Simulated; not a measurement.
# LiLaO3 (Pm-3m): relaxation of cell and atoms with LDA

Aim: the relaxation of cell and atoms of LiLaO3 with LDA.

Everything below comes from runs of the program. Logs are shortened: lines on timing, memory, paths and dates and some standing lists are left out, and cuts for length are marked.

## 1. The crystal as given

It takes space group Pm-3m (No. 221, cubic). The conventional cell has a = 3.823 Å, b = 3.823 Å, c = 3.823 Å, α = 90.00°, β = 90.00°, γ = 90.00°. La (site symmetry m-3m) has 12 O at 2.70 Å as nearest neighbours. Around O (site symmetry 4/mmm) lie 2 Li at 1.91 Å. Li (site symmetry m-3m) is surrounded by 6 O at 1.91 Å.

The cell comes from a database or a generator and needn't be the stable form of this composition.

## 2. Relaxation of cell and atoms, LDA

input.yaml

```yaml
crystal:
  lattice:
    - [3.822632, 0.0, 0.0]
    - [0.0, 3.822632, 0.0]
    - [0.0, 0.0, 3.822632]
  atoms:
    - { symbol: La, position: [0.0, 0.0, 0.0] }
    - { symbol: O, position: [0.0, 0.5, 0.5] }
    - { symbol: O, position: [0.5, 0.0, 0.5] }
    - { symbol: O, position: [0.5, 0.5, 0.0] }
    - { symbol: Li, position: [0.5, 0.5, 0.5] }
hamiltonian:
  xc: lda
  pseudopotentials: { kind: paw }
kpoints:
  mp_grid: { grid: [7, 7, 7] }
scf:
  occupations: { method: fermi_dirac, width: 0.05 }
output:
  forces: true
  stress: true
  eigenvalues: true
  write_density: true
  write_potential: true
  elf: true
  volumetric_format: npy
relax:
  f_tol: 0.01
  max_steps: 40
  cell: { stress_tol: 0.05 }
```

Potentials or basis: built-in PAW.

Started as:

```bash
> dft run input.yaml --threads 2 --pin off --max-ram 5632MiB --backend cpu --events-out ev --progress --plain --runs-dir out
```

Output:

```text
Warning: RAYON_NUM_THREADS=2 ignored (pool sized by the plan → 2); use --threads N
Engine: dft, aarch64-unknown-linux-gnu
Pseudopotentials: kind: paw
Pseudopotential: La, paw, valence charge 11, recommended cutoff 420 eV (normal), La.paw
Pseudopotential: O, paw, valence charge 6, recommended cutoff 420 eV (normal), O.paw
Pseudopotential: Li, paw, valence charge 3, recommended cutoff 420 eV (normal), Li.paw
Functional definition: SPW92
  exchange = slater_x
  correlation = pw_c
Crystal: 5 atoms, lattice volume = 55.858 Å³
Basis set: ecut = 420 eV, 1045 PW (Γ)
Bands: 21, of which v1, the nominal top of the filled ones, is band 16 counted from 1 (15 counted from 0)
Symmetry: 48 space group operations
Space group: Pm-3m (ITA 221), of the structure as read, at distance tolerance 3.8e-5 Å
k-points: 20 of 343
Non-local potential: La, projectors of the file, l = 0: 3, l = 1: 2, l = 2: 2, l = 3: 3
Non-local potential: O, projectors of the file, l = 0: 2, l = 1: 2, l = 2: 1
Non-local potential: Li, projectors of the file, l = 0: 3, l = 1: 2, l = 2: 1
PAW form: soft (Blöchl's): semilocal exchange-correlation on the pseudo side does not see the compensation charge
PAW frozen core: La, regenerated for the run's functional, and the local potential with it (the file was generated under x = pbe(κ = 0.804, μ = 0.2195149727645171), c = pbe(β = 0.06672455060314922))
PAW frozen core: O, regenerated for the run's functional, and the local potential with it (the file was generated under x = pbe(κ = 0.804, μ = 0.2195149727645171), c = pbe(β = 0.06672455060314922))
PAW one-centre angular grid: La, 590 points (default); XC on 64 Gauss nodes
PAW one-centre angular grid: O, 110 points (default); XC on 64 Gauss nodes
PAW one-centre angular grid: Li, 110 points (default); XC on 64 Gauss nodes
Initial density: superposition of atomic densities (neutral atoms: chi_scale 0, normalization atom), corrected by the library's trained network
Initial wavefunctions: pseudopotential atomic-orbital guess
Functional: x = slater, c = lda
SCF iter   1: F=—  HF=-7945.931393 eV  |F-HF|=—  |Δ(HF+E_count)|=         —  Δρ=2.01e-2  dr2=2.29e-1  ethr=1.77e-3  ⟨swp⟩=3.9  Hψ=1603  notcnv=0
preconditioner: auto → Kerker (q_TF=auto, 2.486 Å⁻¹)  [metal: Δε(μ)=0.036 eV  Ē_g=10.638 eV  σ=0.050 eV  W_gap=0.18  n_scr=18 (ndim 8)  ℏωp=26.3 eV  f_vac=0.000  D(μ)=6.66/eV (n_scr^D=80)]
SCF iter   2: F=—  HF=-7945.873457 eV  |F-HF|=—  |Δ(HF+E_count)|=   5.79e-2  Δρ=4.50e-3  dr2=1.01e-2  ethr=7.16e-4  ⟨swp⟩=2.0  Hψ=843  notcnv=0
SCF iter   3: F=—  HF=-7945.870519 eV  |F-HF|=—  |Δ(HF+E_count)|=   2.94e-3  Δρ=2.13e-3  dr2=2.26e-3  ethr=3.17e-5  ⟨swp⟩=2.0  Hψ=840  notcnv=0
SCF iter   4: F=—  HF=-7945.869871 eV  |F-HF|=—  |Δ(HF+E_count)|=   6.48e-4  Δρ=3.75e-4  dr2=1.09e-4  ethr=7.05e-6  ⟨swp⟩=2.0  Hψ=733  notcnv=0
SCF iter   5: F=—  HF=-7945.869839 eV  |F-HF|=—  |Δ(HF+E_count)|=   3.13e-5  Δρ=8.90e-5  dr2=7.92e-6  ethr=3.40e-7  ⟨swp⟩=2.4  Hψ=603  notcnv=0
[... 85 lines left out ...]
SCF 7 converged in 8 iterations: F = -7946.105921 eV  dr2 = 8.36e-16
relax step   7: F+E_penalty+E_count = -7946.10592106 eV  Δ(F+E_penalty+E_count) = +1.005e-3 eV  max|allowed force component| = 5.423e-30 eV/Å  Δτ_max = 0.0000 Å  P = -0.017 GPa  Ω = 50.430 Å³  stress off target by 1.74e-2 GPa  SCF on the basis re-selected at this cell (its energy is not comparable with the rows above)  (8 SCF iters)
basis re-selected at this cell: Δ(F+E_penalty+E_count) = +1.005e-3 eV, ΔP = -0.031 GPa vs the last step (what re-selecting the basis moved, of the pressure what is left beyond the Pulay correction that the steps carried, after the strain that the cell walked since its last selection, with what the two solves' SCF thresholds leave and, on support functions, any second-order correction that the steps lacked; it is no measure of the basis error at this ecutwfc). This SCF's stress stands 1.74e-2 GPa from its target on what of the cell is left free (relax.cell.stress_tol is 5.00e-2 GPa) and its largest allowed force component is 5.42e-30 eV/Å (relax.f_tol is 1.00e-2 eV/Å): within both
SCF converged after 8 iterations
Free energy (F): -7946.105921 eV
Harris-Foulkes:  -7946.105921 eV  (|F-HF|=1.82e-12)
Internal energy: -7946.060809 eV  (E = F + TS)
E sigma→0 (E₀):  -7946.083365 eV
Entropy (-TS):   -0.045112 eV (-9.022 meV/atom)
Fermi energy:    9.949289 eV
--- Per-component energies (eV) ---
  E_band       = -28.684642
  E_kinetic    = 736.363630
  E_local      = -1040.815911  (includes V_loc(G=0)·N_el)
  E_nonlocal   = 218.563744
  E_hartree    = 343.848483
  E_xc         = -367.802200
  E_vxc        = -442.643570  (∫ρ·V_xc dr)
  E_paw        = -5702.817887  (= ΣΔE_a)
  E_vpaw       = -187.856728  (= ΣTr[D̂ρ^β])
  E_aug_tail   = 0.007225  (compensation charges beyond the density's cutoff)
  E_ewald      = -2134.021375
  E_core_change = 0.613481  (= ΣΔE_core)
  E_smearing   = -0.045112  (= −TS)
  E_closure    = 0.000000  (closes the sum)
  Σ components = -7946.105921   (vs F -7946.105921, Δ=0.00e0)
--- Forces (eV/Å), atoms counted from 1 ---
  atom   1  La     0.00000000     0.00000000    -0.00000000
  atom   2  O     -0.00000000    -0.00000000     0.00000000
  atom   3  O      0.00000000     0.00000000     0.00000000
  atom   4  O      0.00000000    -0.00000000    -0.00000000
  atom   5  Li     0.00000000     0.00000000     0.00000000
  max |Σ_I F_I| component: 8.25e-30 eV/Å
--- Stress (GPa, compression-positive) ---
       -0.017444      -0.000000      -0.000000
       -0.000000      -0.017444      -0.000000
       -0.000000      -0.000000      -0.017444
  P = ⅓ Tr σ = -0.0174 GPa (-0.174 kbar)
--- Band table (eV; the first three rows and the last of 20) ---
  k-point 0: bands = ["-30.5388", "-19.8803", "-6.9454", "-5.3399", "-5.3399", "-3.3690", "-3.3690", "-3.3690", "6.6942", "6.6942", "6.6942", "8.5836", "8.5836", "8.5836", "10.3878", "10.3878", "10.3878", "13.9166", "13.9166", "15.1367", "15.3770"]
  k-point 1: bands = ["-30.5380", "-19.8574", "-7.0912", "-5.6315", "-5.3232", "-3.3266", "-3.3266", "-2.9598", "6.6223", "6.6223", "6.8096", "8.2868", "8.4805", "8.4805", "10.1109", "10.2566", "10.2566", "14.2134", "14.3171", "15.1095", "15.3352"]
  k-point 2: bands = ["-30.5362", "-19.8050", "-7.4691", "-5.9609", "-5.2853", "-3.2283", "-3.2283", "-2.3260", "6.3748", "6.3748", "7.1620", "7.7296", "8.4284", "8.4284", "9.4652", "9.9183", "9.9183", "14.6332", "14.9207", "15.0545", "15.2635"]
  k-point 19: bands = ["-30.5277", "-19.5645", "-6.4730", "-6.2188", "-6.2188", "-4.0183", "-4.0183", "-3.7621", "5.9193", "7.8981", "8.1243", "8.1243", "9.7723", "9.7723", "9.9506", "10.0883", "10.0883", "14.9369", "14.9369", "14.9652", "15.2663"]
--- Relaxed structure (5 steps of the walk, 5 accepted, 2 SCFs on fresh bases) ---
  F+E_penalty+E_count = -7946.10592106 eV   max|allowed force component| = 5.423e-30 eV/Å   (the final SCF, on the basis selected at the relaxed cell)
  cell:  # Å, volume = 50.4305 Å³
    - [3.694573424128446, -4.333342374871281e-34, -4.81482486096809e-34]
    - [-4.333342374871281e-34, 3.694573424128446, 2.5679065925163143e-34]
    - [-5.4568015090971685e-34, 2.5679065925163143e-34, 3.694573424128446]
  atoms:
    - { symbol: La, position: [-4.0305840465741245e-35, 4.198525048534034e-36, 2.0992625242500638e-36] }
    - { symbol: O, position: [-6.717640077574181e-36, 0.5, 0.5] }
    - { symbol: O, position: [0.5, 1.5744468931613507e-36, 0.5] }
    - { symbol: O, position: [0.5, 0.5, -6.297787572766474e-36] }
    - { symbol: Li, position: [0.5, 0.5, 0.5] }
```

rho_z.tsv:

```text
# z_ang	rho[e/angstrom^3]
# format = dft-planar-average/11
# lattice	3.694573424	-0.000000000	-0.000000000
# lattice	-0.000000000	3.694573424	0.000000000
# lattice	-0.000000000	0.000000000	3.694573424
# sites	5
# site	57	-0.000000000	0.000000000	0.000000000
# site	8	-0.000000000	1.847286712	1.847286712
# site	8	1.847286712	-0.000000000	1.847286712
# site	8	1.847286712	1.847286712	-0.000000000
# site	3	1.847286712	1.847286712	1.847286712
0.000000	9.373996e-1
0.147783	8.913491e-1
0.295566	7.706189e-1
0.443349	6.179557e-1
0.591132	4.753878e-1
0.738915	3.636258e-1
[... 17 lines left out ...]
3.399008	7.706189e-1
3.546790	8.913491e-1
```

It took 8.5 s on 2 threads of Arm Neoverse V1, shared host; peak memory 0.34 GiB.

Results:

```yaml
Free_energy: -7946.1059 eV
Relaxed_volume: 10.09 Å³/atom
Relaxed_cell: a = 3.695 Å, b = 3.695 Å, c = 3.695 Å, α = 90.00°, β = 90.00°, γ = 90.00°
Space_group_after_relaxing_to_0.05_Å: Pm-3m (No. 221)
Energy_gained_by_relaxing: 47.2 meV/atom
Ionic_steps: 7
Pressure_after_relaxing: 0.0 GPa
Band_gap_on_the_k_mesh: none (metal or under the smearing width)
```

Step by step:
| step | energy change (eV) | largest force (eV/Å) | volume (Å³) |
| --- | --- | --- | --- |
| 1 | 0.0000 | 0.0000 | 55.86 |
| 2 | -0.2561 | 0.0000 | 50.24 |
| 3 | -0.2547 | 0.0000 | 50.71 |
| 4 | -0.2552 | 0.0000 | 50.65 |
| 5 | -0.2353 | 0.0000 | 50.65 |
| 6 | -0.2371 | 0.0000 | 50.43 |
| 7 | -0.2361 | 0.0000 | 50.43 |

Final structure:
```
La O Li
1.0
     3.69457    0.00000    0.00000
     0.00000    3.69457    0.00000
     0.00000    0.00000    3.69457
La O Li
1 3 1
Direct
  0.00000 0.00000 0.00000
  0.00000 0.50000 0.50000
  0.50000 0.00000 0.50000
  0.50000 0.50000 0.00000
  0.50000 0.50000 0.50000
```

Caveat: the plane-wave basis is chosen anew once the cell has moved, so the energies of steps on either side of that aren't comparable; the pressure holds a Pulay correction of +1.0 GPa for the finite cutoff; the PAW data sets come from PBE, with cores solved anew for the run's functional, which leaves a small shift of forces and pressure. The run has no spin-orbit coupling, so splittings on La are missing.
